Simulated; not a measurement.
# Ba2HN: response to strain

Aim: deform Ba2HN (zz strain of -2 %) and compute stress, forces and field gradients with LAPW, PAW and all-electron datasets made for the crystal.

Computed with an electronic-structure code (DFT PBEsol, scalar-relativistic, unless a step's input says otherwise).

## Step 1: The starting structure

Symmetry: R-3m, No. 166, trigonal system. The conventional cell has a = 4.026 Å, b = 4.026 Å, c = 20.493 Å, α = 90.00°, β = 90.00°, γ = 120.00°. Around Ba (site symmetry 3m) lie 3 N at 2.77 Å and 3 H at 3.01 Å. Around H (site symmetry -3m) lie 6 Ba at 3.01 Å. N (site symmetry -3m) has 6 Ba at 2.77 Å in its first shell of neighbours.

Coordinates:

```xyz
4
Lattice="2.0130 1.1622 6.8310 -2.0130 1.1622 6.8310 0.0000 -2.3244 6.8310" Properties=species:S:1:pos:R:3 pbc="T T T"
Ba    0.0000    0.0000    4.9191
Ba    0.0000    0.0000   15.5739
H     0.0000    0.0000    0.0000
N     0.0000    0.0000   10.2465
```

Atoms are numbered in the order of the input: Ba1, Ba2, H3, N4.

## Step 2: The deformed structure

Space group R-3m before, R-3m after.

## Step 3: All-electron LAPW

input.yaml

```yaml
crystal:
  lattice:
    - [2.0130003733, 1.1622063074, 6.69438]
    - [-2.0130003733, 1.1622063074, 6.69438]
    - [0.0, -2.3244126148, 6.69438]
  atoms:
    - { symbol: Ba, position: [0.24004, 0.24004, 0.24004] }
    - { symbol: Ba, position: [0.75996, 0.75996, 0.75996] }
    - { symbol: H, position: [0.0, 0.0, 0.0] }
    - { symbol: "N", position: [0.5, 0.5, 0.5] }
kpoints:
  mp_grid: { grid: [9, 9, 9] }
  band_path:
    path:
      - [0.0, 0.0, 0.0]
      - [0.5, 0.5, 0.5]
      - [0.813239885, 0.186760115, 0.5]
      - [0.5, -0.186760115, 0.186760115]
      - [0.5, 0.0, 0.0]
      - [0.0, 0.0, 0.0]
      - [0.3433800575, -0.3433800575, 0.0]
      - [0.6566199425, 0.0, 0.3433800575]
      - [0.5, 0.0, 0.5]
    npoints: 5
scf:
  occupations: { method: fermi_dirac, width: 0.01 }
hamiltonian:
  xc: pbesol
  pseudopotentials: { kind: all_electron, lapw: { basis_error: 0.001 } }
output:
  forces: true
  stress: true
  eigenvalues: true
```

Launch:

```console
$ dft run input.yaml --threads 1 --pin off --max-ram 4096MiB --backend cpu --events-out ev --progress --plain --runs-dir out
```

What it wrote (excerpt; [...] marks lines left out):

```text
LAPW: plane waves up to 7.048 Å⁻¹, error target 1.0e-3 eV per atom; small_component_spin mean_spin; H in spheres of 1.472 Å, 1 of its electrons in bands, Dirac shells []; N in spheres of 1.280 Å, 5 of its electrons in bands, Dirac shells []; Ba in spheres of 1.472 Å, 28 of its electrons [...]
Pseudopotentials: kind: all_electron
Pseudopotential: Ba, LAPW, valence charge 28, Koelling and Harmon's equation, gaussian nucleus
Pseudopotential: H, LAPW, valence charge 1, Koelling and Harmon's equation, gaussian nucleus
Pseudopotential: N, LAPW, valence charge 5, Koelling and Harmon's equation, gaussian nucleus
Functional definition: PBEsol
[...]
Crystal: 4 atoms, lattice volume = 93.970 Å³
Basis set: ecut = 189.2622191058017 eV, 555 PW (Γ), FFT grids on a1−a3, a2−a3, a3, exchange–correlation at level 2
Bands: 38, of which v1, the nominal top of the filled ones, is band 31 counted from 1 (30 counted from 0)
Symmetry: 12 space group operations
Space group: R-3m (ITA 166), of the structure as read, at distance tolerance 4.5e-5 Å
k-points: 85 of 729
[...]
SCF iter   1: F=—  HF=-444078.230661 eV  |F-HF|=—  |Δ(HF+E_count)|=         —  Δρ=6.48e-2  dr2=1.14e1  ethr=1.83e-2  ⟨swp⟩=2.0  Hψ=21892  notcnv=0
[...]
the basis was enlarged: its passes take 744.8 KiB over the memory plan, 1 of 1 planned eigensolver slots
[...]
SCF iter  11: F=-444073.319062 eV  HF=-444073.319062 eV  |F-HF|=2.27e-9  |Δ(HF+E_count)|=   1.58e-8  Δρ=3.16e-6  dr2=1.77e-8  ethr=1.30e-10  ⟨swp⟩=3.0  Hψ=10702  notcnv=0
[...]
NSCF: frozen V_eff on 41 k-points
SCF converged after 11 iterations
Free energy (F): -444073.319062 eV
[...]
E sigma→0 (E₀):  -444073.319062 eV
Fermi energy:    10.840389 eV
[...]
--- Forces (eV/Å), atoms counted from 1 ---
  atom   1  Ba     0.00000000     0.00000000    -0.01835759
  atom   2  Ba     0.00000000    -0.00000000     0.01835759
  atom   3  H     -0.00000000    -0.00000000     0.00000000
  atom   4  N     -0.00000000     0.00000000    -0.00000000
[...]
--- Stress (GPa, compression-positive) ---
       -1.478777       0.000000       0.000000
        0.000000      -1.478777       0.000000
        0.000000       0.000000       0.081684
  P = ⅓ Tr σ = -0.9586 GPa (-9.586 kbar)
--- Band table (eV; the first three rows and the last of 85) ---
[...]
```

Wall time 83 s (1 thread of Arm Neoverse V1, shared host); peak memory 0.66 GiB.

Result: pressure -0.96 GPa; gap 0.95 eV, indirect from T–H2 to F; largest force 0.018 eV/Å.

## Step 4: PAW with frozen cores

input.yaml

```yaml
crystal:
  lattice:
    - [2.0130003733, 1.1622063074, 6.69438]
    - [-2.0130003733, 1.1622063074, 6.69438]
    - [0.0, -2.3244126148, 6.69438]
  atoms:
    - { symbol: Ba, position: [0.24004, 0.24004, 0.24004] }
    - { symbol: Ba, position: [0.75996, 0.75996, 0.75996] }
    - { symbol: H, position: [0.0, 0.0, 0.0] }
    - { symbol: "N", position: [0.5, 0.5, 0.5] }
kpoints:
  mp_grid: { grid: [9, 9, 9] }
scf:
  occupations: { method: fermi_dirac, width: 0.01 }
hamiltonian:
  xc: pbesol
  pseudopotentials: { kind: paw }
output:
  forces: true
  stress: true
  eigenvalues: true
  efg: { contact_densities: true }
  write_density: true
  write_potential: true
  elf: true
  volumetric_format: npy
```

Launch:

```console
$ dft run input.yaml --threads 1 --pin off --max-ram 4096MiB --backend cpu --events-out ev --progress --plain --runs-dir out
```

What it wrote:

```text
basis.fft_grid_basis auto: the FFT boxes are laid along the combinations [[1, -1, 0], [0, 1, 0], [0, -1, 1]] of the cell's own vectors, 4.026, 7.086 and 4.026 Å long. The dense box has 27×48×27 points. Along the cell's own vectors, as sized, it would have 48×48×48, 3.16 times as many. Of the 12 symmetry operations that the crystal satisfies within crystal.symmetry.tolerance (time reversal apart; of a slab, those that keep its plane) the dense box along the cell's own vectors carries 12, and the one as laid loses 8 of those. basis.fft_grid_basis: typed keeps the cell's own vectors: state it where this run's energies or levels are differenced outside the engine with another run's, or held beside a run that keeps those vectors. Those combinations have planes normal to reciprocal vector 3, as the cell's own vectors have. Each planar average written beside output.write_density, output.write_potential has a row for each plane of the box: 27. The volumetric files lie along those combinations, not along the cell's own vectors: a cube or XSF file states them, and fields.json those of NumPy files.
Ba: output.efg is read without spin–orbit coupling, which moves field gradients at and beside such atoms by some per cent and up to a factor of two; PAW files take it under magnetization.noncollinear and magnetization.spin_orbit
Engine: dft
Pseudopotentials: kind: paw
Pseudopotential: Ba, paw, valence charge 10, recommended cutoff 420 eV (normal)
Pseudopotential: H, paw, valence charge 1, recommended cutoff 420 eV (normal)
Pseudopotential: N, paw, valence charge 5, recommended cutoff 420 eV (normal)
Functional definition: PBEsol
  exchange = pbesol_x
  correlation = pbesol_c
Crystal: 4 atoms, lattice volume = 93.970 Å³
Basis set: ecut = 420 eV, 1841 PW (Γ), FFT grids on a1−a2, a2, −a2+a3, exchange–correlation on 54×96×54 points (8 copies of the dense FFT grid, shifted against one another)
Bands: 17, of which v1, the nominal top of the filled ones, is band 13 counted from 1 (12 counted from 0)
Symmetry: 12 space group operations
Space group: R-3m (ITA 166), of the structure as read, at distance tolerance 4.5e-5 Å
k-points: 85 of 729
Non-local potential: Ba, projectors of the file, l = 0: 3, l = 1: 2, l = 2: 2, l = 3: 2
Non-local potential: H, projectors of the file, l = 0: 2, l = 1: 1
Non-local potential: N, projectors of the file, l = 0: 2, l = 1: 2, l = 2: 1
PAW form: soft (Blöchl's): semilocal exchange-correlation on the pseudo side does not see the compensation charge
PAW frozen core: Ba, regenerated for the run's functional, and the local potential with it (the file was generated under x = pbe(κ = 0.804, μ = 0.2195149727645171), c = pbe(β = 0.06672455060314922))
PAW frozen core: N, regenerated for the run's functional, and the local potential with it (the file was generated under x = pbe(κ = 0.804, μ = 0.2195149727645171), c = pbe(β = 0.06672455060314922))
PAW one-centre angular grid: Ba, 194 points (default); XC on 64 Gauss nodes
PAW one-centre angular grid: H, 110 points (default); XC on 64 Gauss nodes
PAW one-centre angular grid: N, 110 points (default); XC on 64 Gauss nodes
Initial density: superposition of atomic densities (neutral atoms: chi_scale 0, normalization atom), corrected by the library's trained network
Initial wavefunctions: pseudopotential atomic-orbital guess
Functional: x = pbesol(κ = 0.804, μ = 0.12345679012345678), c = pbesol(β = 0.046)
SCF iter   1: F=—  HF=-12121.656509 eV  |F-HF|=—  |Δ(HF+E_count)|=         —  Δρ=9.24e-3  dr2=1.09e-1  ethr=1.77e-3  ⟨swp⟩=7.5  Hψ=8989  notcnv=0
preconditioner: auto → Resta (q_TF=auto, 2.202 Å⁻¹)  ε∞=3.8  [insulator: Δε(μ)=0.885 eV  Ē_g=10.774 eV  σ=0.010 eV  W_gap=1.00  n_scr=22 (ndim 8)  ℏωp=18.0 eV  f_vac=0.000  D(μ)=0.00/eV (n_scr^D=0)  ε∞_Penn≈3.8]
SCF iter   2: F=—  HF=-12121.645498 eV  |F-HF|=—  |Δ(HF+E_count)|=   1.10e-2  Δρ=6.08e-3  dr2=4.40e-2  ethr=4.21e-4  ⟨swp⟩=2.6  Hψ=2945  notcnv=0
SCF iter   3: F=—  HF=-12121.638538 eV  |F-HF|=—  |Δ(HF+E_count)|=   6.96e-3  Δρ=1.46e-3  dr2=1.87e-3  ethr=1.69e-4  ⟨swp⟩=2.3  Hψ=2154  notcnv=0
SCF iter   4: F=—  HF=-12121.638632 eV  |F-HF|=—  |Δ(HF+E_count)|=   9.42e-5  Δρ=2.54e-4  dr2=6.31e-5  ethr=7.21e-6  ⟨swp⟩=2.0  Hψ=2126  notcnv=0
SCF iter   5: F=—  HF=-12121.638669 eV  |F-HF|=—  |Δ(HF+E_count)|=   3.67e-5  Δρ=8.53e-5  dr2=7.18e-6  ethr=2.43e-7  ⟨swp⟩=3.0  Hψ=2353  notcnv=0
SCF iter   6: F=—  HF=-12121.638675 eV  |F-HF|=—  |Δ(HF+E_count)|=   6.40e-6  Δρ=1.38e-5  dr2=3.46e-7  ethr=2.76e-8  ⟨swp⟩=2.6  Hψ=2429  notcnv=0
SCF iter   7: F=-12121.638675 eV  HF=-12121.638675 eV  |F-HF|=1.03e-8  |Δ(HF+E_count)|=   2.34e-7  Δρ=3.23e-6  dr2=1.82e-8  ethr=3.85e-10  ⟨swp⟩=9.3  Hψ=11316  notcnv=0
SCF 1 converged in 7 iterations: F = -12121.638675 eV  dr2 = 1.82e-8
SCF converged after 7 iterations
Free energy (F): -12121.638675 eV
Harris-Foulkes:  -12121.638675 eV  (|F-HF|=1.03e-8)
Internal energy: -12121.638675 eV  (E = F + TS)
E sigma→0 (E₀):  -12121.638675 eV
Fermi energy:    8.360268 eV
--- Per-component energies (eV) ---
  E_band       = -76.974906
  E_kinetic    = 478.814795
  E_local      = -883.806021  (includes V_loc(G=0)·N_el)
  E_nonlocal   = 164.265863
  E_hartree    = 308.112514
  E_xc         = -402.826696
  E_vxc        = -359.754310  (∫ρ·V_xc dr)
  E_paw        = -10403.184693  (= ΣΔE_a)
  E_vpaw       = -92.720493  (= ΣTr[D̂ρ^β])
  E_aug_tail   = -0.000961  (compensation charges beyond the density's cutoff)
  E_ewald      = -1383.344441
  E_core_change = 0.330965  (= ΣΔE_core)
  E_smearing   = -0.000000  (= −TS)
  E_closure    = 0.000000  (closes the sum)
  Σ components = -12121.638675   (vs F -12121.638675, Δ=0.00e0)
--- Forces (eV/Å), atoms counted from 1 ---
  atom   1  Ba     0.00000000    -0.00000000    -0.01982576
  atom   2  Ba     0.00000000     0.00000000     0.01982576
  atom   3  H     -0.00000000    -0.00000000     0.00000000
  atom   4  N     -0.00000000     0.00000000    -0.00000000
  max |Σ_I F_I| component: 1.68e-29 eV/Å
--- Stress (GPa, compression-positive) ---
       -1.486971       0.000000       0.000000
        0.000000      -1.486971       0.000000
        0.000000       0.000000       0.073442
  P = ⅓ Tr σ = -0.9668 GPa (-9.668 kbar)
--- PAW observables at the nuclei: V_zz in 10²¹ V/m², potentials from the cell's mean, atoms counted from 1 ---
  atom   1  Ba V_zz =    +4.862494   η = 0.0000   by run symmetry: allowed
            electrostatic potential = -9623.796048 V   contact ρ = 2062655.713371 e/Å³
  atom   2  Ba V_zz =    +4.862494   η = 0.0000   by run symmetry: allowed
            electrostatic potential = -9623.796048 V   contact ρ = 2062655.713371 e/Å³
  atom   3  H  V_zz =    +0.026352   η = 0.0000   by run symmetry: allowed
            electrostatic potential = -45.172101 V   contact ρ = 2.503966 e/Å³
  atom   4  N  V_zz =    +0.255131   η = 0.0000   by run symmetry: allowed
            electrostatic potential = -517.498417 V   contact ρ = 1407.245186 e/Å³
--- Band table (eV; the first three rows and the last of 85) ---
  k-point 0: bands = ["-19.0312", "-18.8270", "-5.6093", "-3.8042", "-3.8042", "-3.6696", "-3.6548", "-3.6548", "-2.0851", "4.9620", "6.2438", "7.0652", "7.0652", "10.9783", "11.2769", "11.3232", "11.3232"]
  k-point 1: bands = ["-19.0126", "-18.8200", "-5.5674", "-3.9753", "-3.8498", "-3.8456", "-3.6713", "-3.6708", "-1.9648", "4.9321", "6.4488", "7.1297", "7.2499", "10.5410", "11.0907", "11.3874", "11.4457"]
  k-point 2: bands = ["-18.9632", "-18.8038", "-5.4908", "-4.3567", "-4.1453", "-3.9416", "-3.7227", "-3.7189", "-1.8366", "5.0375", "6.8513", "7.2717", "7.4145", "10.0059", "10.5475", "11.2521", "11.7614"]
  k-point 84: bands = ["-18.9864", "-18.8478", "-5.3991", "-4.1564", "-3.8766", "-3.8377", "-3.7634", "-3.6800", "-1.8490", "4.9883", "6.9298", "7.0600", "7.1474", "9.8436", "10.3139", "11.5742", "11.7394"]
```

Run time: 15 s. Hardware: 1 thread of Arm Neoverse V1, shared host; peak memory 0.47 GiB.

Result: pressure -0.97 GPa; gap on the k mesh 1.04 eV (an odd mesh misses the zone boundary); largest force 0.020 eV/Å; Vzz Ba1 4.86 (η = 0.00), H3 0.03 (η = 0.00), N4 0.26 (η = 0.00) (10²¹ V/m²).

The fields are shown in the conventional cell of this run's space group, carried over from its grid by interpolation.

Density in a lattice plane of the grid's cell (edges 4.03 and 20.08 Å, at 0.000 of the third edge), which holds Ba and H and N.

Ten even steps from ' ' (0.02 e/Å³) to '@' (3.50 e/Å³):
```
            
      ..    
            
--..      ..
..--      --
..          
            
            
..          
@@--      --
..          
            
            
..          
..--      --
--..      ..
            
      ..    
            
==          
```
Columns run along the first of these edges and rows up along the second, over one cell in 6 and 20 even steps from the bottom left corner. Atoms in the plane (fractional): Ba at (1.00, 0.24), Ba at (1.00, 0.76), H at (0.00, 0.00), N at (1.00, 0.50).

ELF in the same plane.

Values, 12 rows by 6 columns:
```
0.04 0.04 0.40 0.65 0.40 0.04
0.20 0.09 0.33 0.52 0.33 0.09
0.00 0.81 0.41 0.03 0.41 0.81
0.04 0.04 0.25 0.54 0.25 0.04
0.30 0.08 0.40 0.77 0.40 0.08
0.01 0.82 0.35 0.04 0.35 0.82
0.30 0.08 0.40 0.77 0.40 0.08
0.04 0.04 0.25 0.54 0.25 0.04
0.00 0.81 0.41 0.03 0.41 0.81
0.20 0.09 0.33 0.52 0.33 0.09
0.04 0.04 0.40 0.65 0.40 0.04
1.00 0.99 0.28 0.02 0.28 0.99
```
Columns run along the first of these edges and rows up along the second, over one cell in 6 and 12 even steps from the bottom left corner. Atoms in the plane (fractional): Ba at (1.00, 0.24), Ba at (1.00, 0.76), H at (0.00, 0.00), N at (1.00, 0.50).

Both are smooth fields of the valence electrons: close to the nuclei they are not physical.

Maxima of ELF outside the ion cores: 1.00 at H; 0.83 in the shell around N, 0.7 Å from N.

(Continued in part 2 of 2.)
